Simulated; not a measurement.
# C3H11MoN3O: single points with varied inputs

How do the results and run time of C3H11MoN3O respond when the settings are drawn wide?

Computed with an electronic-structure code, Gaussian basis. Level: the settings change from run to run.

### Step 1. The geometry

An earlier PBE0-D4 in a triple-zeta def2 set relaxation fixed the geometry. Mo takes a core potential in def2 sets; no spin-orbit term is included.

SMILES `C[N]=[Mo]([NH2])(=[N]C)[O]C`, 19 atoms, charge 0, spin multiplicity 1.

Atoms are counted from 1 here; the program's logs count them from 0.

Bond lengths: C1–N2 1.417 Å, C1–H9 1.096 Å, C1–H10 1.096 Å, C1–H11 1.096 Å, N2–Mo3 1.731 Å, Mo3–N4 1.953 Å, Mo3–N5 1.733 Å, Mo3–O7 1.897 Å, N4–H12 1.008 Å, N4–H13 1.008 Å, N5–C6 1.419 Å, C6–H14 1.096 Å, C6–H15 1.096 Å, C6–H16 1.096 Å, O7–C8 1.399 Å, C8–H17 1.097 Å, C8–H18 1.095 Å, C8–H19 1.097 Å. Angles: N2–C1–H9 110.4°, N2–C1–H10 111.9°, N2–C1–H11 110.6°, H9–C1–H10 107.9°, H9–C1–H11 107.7°, H10–C1–H11 108.2°, C1–N2–Mo3 162.0°, N2–Mo3–N4 107.7°, N2–Mo3–N5 111.7°, N2–Mo3–O7 107.9°, N4–Mo3–N5 106.5°, N4–Mo3–O7 113.8°, N5–Mo3–O7 109.2°, Mo3–N4–H12 123.2°, Mo3–N4–H13 123.0°, H12–N4–H13 110.8°, Mo3–N5–C6 159.0°, N5–C6–H14 110.6° and more.

### Step 2. wB97M-V/ANO-RCC-VTZP

File in.yaml:

```yaml
crystal:
  periodic: [false, false, false]
  atoms:
    - {symbol: C, position_ang: [1.125216, -0.942779, -2.644794]}
    - {symbol: N, position_ang: [1.031111, -0.722064, -1.248519]}
    - {symbol: Mo, position_ang: [0.531994, -0.109414, 0.291544]}
    - {symbol: N, position_ang: [2.063369, 0.796159, 1.096427]}
    - {symbol: N, position_ang: [-0.717360, 1.081604, 0.134583]}
    - {symbol: C, position_ang: [-1.655862, 1.942238, -0.490864]}
    - {symbol: O, position_ang: [-0.121214, -1.566002, 1.315877]}
    - {symbol: C, position_ang: [-1.064619, -1.568306, 2.349156]}
    - {symbol: H, position_ang: [2.142987, -0.736601, -2.995925]}
    - {symbol: H, position_ang: [0.437520, -0.301070, -3.207197]}
    - {symbol: H, position_ang: [0.894500, -1.986591, -2.886850]}
    - {symbol: H, position_ang: [3.017522, 0.610398, 0.829383]}
    - {symbol: H, position_ang: [1.990453, 1.681750, 1.572046]}
    - {symbol: H, position_ang: [-2.672436, 1.717518, -0.149270]}
    - {symbol: H, position_ang: [-1.632719, 1.848936, -1.582245]}
    - {symbol: H, position_ang: [-1.443917, 2.986454, -0.233783]}
    - {symbol: H, position_ang: [-0.579630, -1.399761, 3.318241]}
    - {symbol: H, position_ang: [-1.561926, -2.543700, 2.381563]}
    - {symbol: H, position_ang: [-1.826890, -0.792867, 2.207126]}
basis:
  gaussian: {orbitals: ANO-RCC-VTZP}
hamiltonian: {xc: {name: wB97M-V}}
output: {forces: true}
```

Command:

```sh
> dft run in.yaml --threads 4 --pin off --events-out ev --progress --plain --max-ram 66560MiB --backend cuda --devices 0, --max-vram 37GiB
```

What it wrote, cut to the lines that bear on the results:

```text
Functional definition: wB97M-V
  name "wB97M-V"
  cite "Mardirossian & Head-Gordon, J. Chem. Phys. 144, 214110 (2016) doi:10.1063/1.4952647"
  cite "Becke, J. Chem. Phys. 107, 8554 (1997) doi:10.1063/1.475007"
  cite "Vydrov & Van Voorhis, J. Chem. Phys. 133, 244103 (2010) doi:10.1063/1.3521275"
  # Of w^i u^j: cxij and so on, Table III.
[...]
  gx(w, u) = 1 - cx + cx01*u + cx10*w
  gss(w, u) = css00 + css04*u^4 + css10*w + css20*w^2 + css43*w^4*u^3
  gos(w, u) = cos00 + cos10*w + (cos20 + cos21*u)*w^2 + (cos60 + cos61*u)*w^6
[...]
      + integral(e_c_pw_mod_opposite_spin*gos(b97_w_opposite, b97_u_opposite)) + vv10(b, c)
2871 factors; their error is unknown
720 factors; integrals over basis functions are off by at most 7.3e-6 eV
[...]
mean field -119968.51785246 eV, -4408.7617134958 hartree, gradient 7.8e-5 eV, S^2 0.000000; 0 other end points of the search recorded, 0 dependent functions left out
[...]
reference -119968.51798900 eV, -4408.7617185137 hartree; 50, 50 occupied and 382, 382 virtual orbitals, 2871 factors
Total energy: -119968.51798900 eV, -4408.7617185137 hartree
Relativity: scalar
Atom 0 at     1.125216    -0.942779    -2.644794 Å, force     0.037718    -0.077108    -0.542394 eV/Å
Atom 1 at     1.031111    -0.722064    -1.248519 Å, force    -0.113370     0.150119     0.696020 eV/Å
Atom 2 at     0.531994    -0.109414     0.291544 Å, force    -0.197720     0.134528    -0.488457 eV/Å
Atom 3 at     2.063369     0.796159     1.096427 Å, force     0.100003     0.055049     0.058221 eV/Å
Atom 4 at    -0.717360     1.081604     0.134583 Å, force     0.465164    -0.453869     0.227431 eV/Å
Atom 5 at    -1.655862     1.942238    -0.490864 Å, force    -0.354179     0.335378    -0.237989 eV/Å
Atom 6 at    -0.121214    -1.566002     1.315877 Å, force     0.190832    -0.061538    -0.162812 eV/Å
Atom 7 at    -1.064619    -1.568306     2.349156 Å, force    -0.295152    -0.036773     0.335727 eV/Å
Atom 8 at     2.142987    -0.736601    -2.995925 Å, force    -0.119054    -0.022018     0.047742 eV/Å
Atom 9 at     0.437520    -0.301070    -3.207197 Å, force     0.072266    -0.067740     0.067881 eV/Å
Atom 10 at     0.894500    -1.986591    -2.886850 Å, force     0.025580     0.124920     0.037583 eV/Å
Atom 11 at     3.017522     0.610398     0.829383 Å, force    -0.017055     0.016501     0.017250 eV/Å
Atom 12 at     1.990453     1.681750     1.572046 Å, force     0.018937    -0.022023    -0.007381 eV/Å
Atom 13 at    -2.672436     1.717518    -0.149270 Å, force     0.121453     0.019807    -0.037314 eV/Å
Atom 14 at    -1.632719     1.848936    -1.582245 Å, force     0.003198     0.003692     0.118197 eV/Å
Atom 15 at    -1.443917     2.986454    -0.233783 Å, force    -0.019062    -0.124792    -0.028090 eV/Å
Atom 16 at    -0.579630    -1.399761     3.318241 Å, force    -0.051938    -0.016764    -0.105568 eV/Å
Atom 17 at    -1.561926    -2.543700     2.381563 Å, force     0.054105     0.113224     0.000326 eV/Å
Atom 18 at    -1.826890    -0.792867     2.207126 Å, force     0.078273    -0.070593     0.003626 eV/Å
Dipole moment:    -0.062439     0.367509    -0.162803 e Å
```

It took 23 s on 1 × H100 (card shared with other runs) with 4 threads of AMD EPYC 7R13, shared host; peak host memory 1.9 GiB.

Largest force 0.721 eV/Å, dipole 1.95 D.

### Step 3. wB97M-V/def2-TZVPP

Options: a grid of angular degree 23, high accuracy.

in.yaml: that of step 2 with these lines changed.

```diff
@@ -23,4 +23,5 @@
 basis:
-  gaussian: {orbitals: ANO-RCC-VTZP}
+  gaussian: {orbitals: def2-TZVPP, final_grid: {core_spheres: 8, valence_spheres: 7, degree: 23}}
 hamiltonian: {xc: {name: wB97M-V}}
+accuracy: high
 output: {forces: true}
```

Same command.

What it wrote, cut to the lines that bear on the results:

```text
Functional definition: wB97M-V
  name "wB97M-V"
  cite "Mardirossian & Head-Gordon, J. Chem. Phys. 144, 214110 (2016) doi:10.1063/1.4952647"
  cite "Becke, J. Chem. Phys. 107, 8554 (1997) doi:10.1063/1.475007"
  cite "Vydrov & Van Voorhis, J. Chem. Phys. 133, 244103 (2010) doi:10.1063/1.3521275"
  # Of w^i u^j: cxij and so on, Table III.
[...]
  gx(w, u) = 1 - cx + cx01*u + cx10*w
  gss(w, u) = css00 + css04*u^4 + css10*w + css20*w^2 + css43*w^4*u^3
  gos(w, u) = cos00 + cos10*w + (cos20 + cos21*u)*w^2 + (cos60 + cos61*u)*w^6
[...]
      + integral(e_c_pw_mod_opposite_spin*gos(b97_w_opposite, b97_u_opposite)) + vv10(b, c)
7853 factors; integrals over basis functions are off by at most 8.6e-7 eV
813 factors; integrals over basis functions are off by at most 2.3e-9 eV
[...]
Atom 9 at     0.437520    -0.301070    -3.207197 Å, force     0.063772    -0.060302     0.057764 eV/Å
Atom 10 at     0.894500    -1.986591    -2.886850 Å, force     0.022908     0.110906     0.030846 eV/Å
Atom 11 at     3.017522     0.610398     0.829383 Å, force    -0.020045     0.014889     0.021655 eV/Å
Atom 12 at     1.990453     1.681750     1.572046 Å, force     0.018883    -0.025652    -0.010279 eV/Å
Atom 13 at    -2.672436     1.717518    -0.149270 Å, force     0.106635     0.017806    -0.034039 eV/Å
Atom 14 at    -1.632719     1.848936    -1.582245 Å, force     0.002007     0.004326     0.103459 eV/Å
Atom 15 at    -1.443917     2.986454    -0.233783 Å, force    -0.019031    -0.109343    -0.026735 eV/Å
Atom 16 at    -0.579630    -1.399761     3.318241 Å, force    -0.049303    -0.016210    -0.090190 eV/Å
Atom 17 at    -1.561926    -2.543700     2.381563 Å, force     0.040657     0.098849     0.007202 eV/Å
Atom 18 at    -1.826890    -0.792867     2.207126 Å, force     0.067146    -0.060061     0.004661 eV/Å
Dipole moment:    -0.058135     0.363131    -0.149441 e Å
```

Wall time 20 s (1 × H100 (card shared with other runs) with 4 threads of AMD EPYC 7R13, shared host); peak host memory 1.8 GiB.

Largest force 0.694 eV/Å, dipole 1.91 D.

### Step 4. PBEsol/def2-SVP

Set apart from the defaults: atoms shaken by 0.15 Å, D3(BJ) dispersion.

File in.yaml:

```yaml
crystal:
  periodic: [false, false, false]
  atoms:
    - {symbol: C, position_ang: [1.087121, -0.966816, -2.643321]}
    - {symbol: N, position_ang: [0.844971, -0.701562, -1.141704]}
    - {symbol: Mo, position_ang: [0.623023, -0.219458, 0.279586]}
    - {symbol: N, position_ang: [2.231086, 0.451370, 0.965693]}
    - {symbol: N, position_ang: [-0.649440, 1.182183, 0.147346]}
    - {symbol: C, position_ang: [-1.735019, 1.903624, -0.675982]}
    - {symbol: O, position_ang: [-0.198668, -1.578130, 1.337844]}
    - {symbol: C, position_ang: [-1.286359, -1.732737, 2.197842]}
    - {symbol: H, position_ang: [2.218926, -0.639905, -2.851995]}
    - {symbol: H, position_ang: [0.281301, -0.075606, -3.097337]}
    - {symbol: H, position_ang: [0.891626, -1.989861, -2.884208]}
    - {symbol: H, position_ang: [3.042400, 0.452554, 0.682245]}
    - {symbol: H, position_ang: [2.092346, 1.736923, 1.569554]}
    - {symbol: H, position_ang: [-2.649422, 1.585011, -0.089787]}
    - {symbol: H, position_ang: [-1.817424, 1.982482, -1.759070]}
    - {symbol: H, position_ang: [-1.208045, 2.920541, -0.321372]}
    - {symbol: H, position_ang: [-0.724983, -1.363934, 3.253881]}
    - {symbol: H, position_ang: [-1.508045, -2.793500, 2.307908]}
    - {symbol: H, position_ang: [-1.947337, -0.528997, 2.544438]}
basis:
  gaussian: {orbitals: def2-SVP}
hamiltonian: {xc: {name: PBEsol}, dispersion: d3bj}
output: {forces: true}
```

Command:

```sh
> dft run in.yaml --threads 4 --pin off --events-out ev --progress --plain --max-ram 66560MiB --backend cpu
```

What it wrote, cut to the lines that bear on the results:

```text
Functional definition: PBEsol
  name "PBEsol"
  cite "Perdew et al., Phys. Rev. Lett. 100, 136406 (2008) doi:10.1103/PhysRevLett.100.136406"
  cite "Perdew, Burke & Ernzerhof, Phys. Rev. Lett. 77, 3865 (1996) doi:10.1103/PhysRevLett.77.3865"
  parent pbesol
[...]
2074 factors; their error is unknown
[...]
mean field -11598.66376926 eV, -426.2430316637 hartree, gradient 1.1e-5 eV, S^2 0.000000; 0 other end points of the search recorded, 0 dependent functions left out
[...]
reference -11598.66384224 eV, -426.2430343455 hartree; 36, 36 occupied and 148, 148 virtual orbitals, 2074 factors
Total energy: -11598.89609981 eV, -426.2515696539 hartree
Atom 0 at     1.087121    -0.966816    -2.643321 Å, force    -0.360442     5.312988     1.892520 eV/Å
Atom 1 at     0.844971    -0.701562    -1.141704 Å, force     3.712115    -6.235897   -17.468548 eV/Å
[...]
Atom 9 at     0.281301    -0.075606    -3.097337 Å, force     2.216776    -2.719385     0.500639 eV/Å
Atom 10 at     0.891626    -1.989861    -2.884208 Å, force    -0.453761    -1.228151    -0.502502 eV/Å
Atom 11 at     3.042400     0.452554     0.682245 Å, force    12.046283     0.064037    -4.028784 eV/Å
Atom 12 at     2.092346     1.736923     1.569554 Å, force     0.644221    -4.625601    -2.090538 eV/Å
Atom 13 at    -2.649422     1.585011    -0.089787 Å, force     0.139989     0.840622    -0.787848 eV/Å
Atom 14 at    -1.817424     1.982482    -1.759070 Å, force     0.158332    -0.811742    -0.859028 eV/Å
Atom 15 at    -1.208045     2.920541    -0.321372 Å, force    -2.183813    -0.832341    -0.784885 eV/Å
Atom 16 at    -0.724983    -1.363934     3.253881 Å, force    -1.122211    -1.800325    -1.209493 eV/Å
Atom 17 at    -1.508045    -2.793500     2.307908 Å, force    -1.353426    -0.325857     0.044294 eV/Å
Atom 18 at    -1.947337    -0.528997     2.544438 Å, force     0.483480    -3.488861    -2.088060 eV/Å
Dipole moment:     0.295206     0.160418    -0.482848 e Å
```

Wall time 3.1 s (4 threads of AMD EPYC 7R13, shared host); peak memory 0.3 GiB.

Largest force 18.916 eV/Å, dipole 2.83 D.

### Step 5. r2SCAN0/cc-pVTZ-DK

This run has finite nuclei.

File in.yaml:

```yaml
crystal:
  periodic: [false, false, false]
  atoms:
    - {symbol: C, position_ang: [1.125216, -0.942779, -2.644794]}
    - {symbol: N, position_ang: [1.031111, -0.722064, -1.248519]}
    - {symbol: Mo, position_ang: [0.531994, -0.109414, 0.291544]}
    - {symbol: N, position_ang: [2.063369, 0.796159, 1.096427]}
    - {symbol: N, position_ang: [-0.717360, 1.081604, 0.134583]}
    - {symbol: C, position_ang: [-1.655862, 1.942238, -0.490864]}
    - {symbol: O, position_ang: [-0.121214, -1.566002, 1.315877]}
    - {symbol: C, position_ang: [-1.064619, -1.568306, 2.349156]}
    - {symbol: H, position_ang: [2.142987, -0.736601, -2.995925]}
    - {symbol: H, position_ang: [0.437520, -0.301070, -3.207197]}
    - {symbol: H, position_ang: [0.894500, -1.986591, -2.886850]}
    - {symbol: H, position_ang: [3.017522, 0.610398, 0.829383]}
    - {symbol: H, position_ang: [1.990453, 1.681750, 1.572046]}
    - {symbol: H, position_ang: [-2.672436, 1.717518, -0.149270]}
    - {symbol: H, position_ang: [-1.632719, 1.848936, -1.582245]}
    - {symbol: H, position_ang: [-1.443917, 2.986454, -0.233783]}
    - {symbol: H, position_ang: [-0.579630, -1.399761, 3.318241]}
    - {symbol: H, position_ang: [-1.561926, -2.543700, 2.381563]}
    - {symbol: H, position_ang: [-1.826890, -0.792867, 2.207126]}
basis:
  gaussian: {orbitals: cc-pVTZ-DK, nuclear_model: gaussian}
hamiltonian: {xc: {name: r2SCAN0}}
output: {forces: true}
```

Command:

```sh
> dft run in.yaml --threads 4 --pin off --events-out ev --progress --plain --max-ram 66560MiB --backend cuda --devices 0, --max-vram 37GiB
```

What it wrote, cut to the lines that bear on the results:

```text
Functional definition: r2SCAN0
  name "r2SCAN0"
  cite "Bursch, Neugebauer, Ehlert & Grimme, J. Chem. Phys. 156, 134105 (2022) doi:10.1063/5.0086040"
  cite "Furness, Kaplan, Ning, Perdew & Sun, J. Phys. Chem. Lett. 11, 8208 (2020) doi:10.1021/acs.jpclett.0c02405"
  cite "Furness, Kaplan, Ning, Perdew & Sun, J. Phys. Chem. Lett. 11, 9248 (2020) doi:10.1021/acs.jpclett.0c03077"
  parent r2scan
[...]
2597 factors; their error is unknown
[...]
mean field -119971.82315704 eV, -4408.8831811987 hartree, gradient 1.5e-5 eV, S^2 0.000000; 0 other end points of the search recorded, 0 dependent functions left out
[...]
reference -119971.82317794 eV, -4408.8831819669 hartree; 50, 50 occupied and 391, 391 virtual orbitals, 2597 factors
Total energy: -119971.82317794 eV, -4408.8831819669 hartree
Relativity: scalar
[...]
Atom 9 at     0.437520    -0.301070    -3.207197 Å, force     0.115386    -0.107802     0.097894 eV/Å
Atom 10 at     0.894500    -1.986591    -2.886850 Å, force     0.039355     0.179664     0.045423 eV/Å
Atom 11 at     3.017522     0.610398     0.829383 Å, force    -0.197888     0.051327     0.054121 eV/Å
Atom 12 at     1.990453     1.681750     1.572046 Å, force     0.025419    -0.183173    -0.106998 eV/Å
Atom 13 at    -2.672436     1.717518    -0.149270 Å, force     0.174581     0.035670    -0.056312 eV/Å
Atom 14 at    -1.632719     1.848936    -1.582245 Å, force    -0.001845     0.013418     0.185139 eV/Å
Atom 15 at    -1.443917     2.986454    -0.233783 Å, force    -0.034151    -0.178724    -0.041783 eV/Å
Atom 16 at    -0.579630    -1.399761     3.318241 Å, force    -0.079281    -0.029776    -0.173251 eV/Å
Atom 17 at    -1.561926    -2.543700     2.381563 Å, force     0.092525     0.174368    -0.010667 eV/Å
Atom 18 at    -1.826890    -0.792867     2.207126 Å, force     0.136591    -0.130199     0.009887 eV/Å
Dipole moment:    -0.058345     0.364956    -0.145421 e Å
```

Run time: 9.5 s. Hardware: 1 × H100 (card shared with other runs) with 4 threads of AMD EPYC 7R13, shared host; peak host memory 1.1 GiB.

Largest force 0.249 eV/Å, dipole 1.91 D.

### Step 6. r2SCANh/x2c-TZVPPall

This run has coordinates scaled by 1.05, D3(BJ) dispersion.

File in.yaml:

```yaml
crystal:
  periodic: [false, false, false]
  atoms:
    - {symbol: C, position_ang: [1.181477, -0.989918, -2.777034]}
    - {symbol: N, position_ang: [1.082667, -0.758167, -1.310945]}
    - {symbol: Mo, position_ang: [0.558594, -0.114885, 0.306122]}
    - {symbol: N, position_ang: [2.166538, 0.835967, 1.151249]}
    - {symbol: N, position_ang: [-0.753228, 1.135684, 0.141312]}
    - {symbol: C, position_ang: [-1.738655, 2.039350, -0.515408]}
    - {symbol: O, position_ang: [-0.127275, -1.644302, 1.381671]}
    - {symbol: C, position_ang: [-1.117850, -1.646722, 2.466614]}
    - {symbol: H, position_ang: [2.250136, -0.773431, -3.145722]}
    - {symbol: H, position_ang: [0.459395, -0.316123, -3.367556]}
    - {symbol: H, position_ang: [0.939225, -2.085921, -3.031193]}
    - {symbol: H, position_ang: [3.168399, 0.640918, 0.870852]}
    - {symbol: H, position_ang: [2.089976, 1.765837, 1.650648]}
    - {symbol: H, position_ang: [-2.806058, 1.803394, -0.156734]}
    - {symbol: H, position_ang: [-1.714355, 1.941383, -1.661357]}
    - {symbol: H, position_ang: [-1.516113, 3.135777, -0.245472]}
    - {symbol: H, position_ang: [-0.608612, -1.469749, 3.484153]}
    - {symbol: H, position_ang: [-1.640023, -2.670885, 2.500641]}
    - {symbol: H, position_ang: [-1.918235, -0.832511, 2.317482]}
basis:
  gaussian: {orbitals: x2c-TZVPPall}
hamiltonian: {xc: {name: r2SCANh}, dispersion: d3bj}
output: {forces: true}
```

The command is unchanged.

What it wrote, cut to the lines that bear on the results:

```text
Warning: the engine holds no damping parameters fitted to this dispersion correction and functional, so the run takes those fitted to r2scanh beside the three-body term, which d3bj leaves out (hamiltonian.dispersion, under Limitations)
Functional definition: r2SCANh
  name "r2SCANh"
  cite "Bursch, Neugebauer, Ehlert & Grimme, J. Chem. Phys. 156, 134105 (2022) doi:10.1063/5.0086040"
  cite "Furness, Kaplan, Ning, Perdew & Sun, J. Phys. Chem. Lett. 11, 8208 (2020) doi:10.1021/acs.jpclett.0c02405"
  cite "Furness, Kaplan, Ning, Perdew & Sun, J. Phys. Chem. Lett. 11, 9248 (2020) doi:10.1021/acs.jpclett.0c03077"
  parent r2scan
[...]
2368 factors; their error is unknown
[...]
mean field -119976.89205009 eV, -4409.0694595824 hartree, gradient 7.5e-5 eV, S^2 0.000000; 0 other end points of the search recorded, 0 dependent functions left out
[...]
reference -119976.89207293 eV, -4409.0694604220 hartree; 50, 50 occupied and 400, 400 virtual orbitals, 2368 factors
[...]
Atom 8 at     2.250136    -0.773431    -3.145722 Å, force    -1.533229    -0.285255     0.648000 eV/Å
Atom 9 at     0.459395    -0.316123    -3.367556 Å, force     1.020961    -0.943976     0.942775 eV/Å
Atom 10 at     0.939225    -2.085921    -3.031193 Å, force     0.332956     1.587754     0.488871 eV/Å
Atom 11 at     3.168399     0.640918     0.870852 Å, force    -1.909291     0.430513     0.494617 eV/Å
Atom 12 at     2.089976     1.765837     1.650648 Å, force     0.168959    -1.743240    -1.009840 eV/Å
Atom 13 at    -2.806058     1.803394    -0.156734 Å, force     1.607314     0.255019    -0.459675 eV/Å
Atom 14 at    -1.714355     1.941383    -1.661357 Å, force     0.029534     0.078074     1.679071 eV/Å
Atom 15 at    -1.516113     3.135777    -0.245472 Å, force    -0.232735    -1.639173    -0.333106 eV/Å
Atom 16 at    -0.608612    -1.469749     3.484153 Å, force    -0.643220    -0.243448    -1.554718 eV/Å
Atom 17 at    -1.640023    -2.670885     2.500641 Å, force     0.864069     1.480867    -0.178170 eV/Å
Atom 18 at    -1.918235    -0.832511     2.317482 Å, force     1.220709    -1.157757     0.126798 eV/Å
Dipole moment:    -0.089274     0.396734    -0.193052 e Å
```

Wall time 10 s (1 × H100 (card shared with other runs) with 4 threads of AMD EPYC 7R13, shared host); peak host memory 1.1 GiB.

Largest force 2.108 eV/Å, dipole 2.16 D.

(Continued in part 2 of 2.)
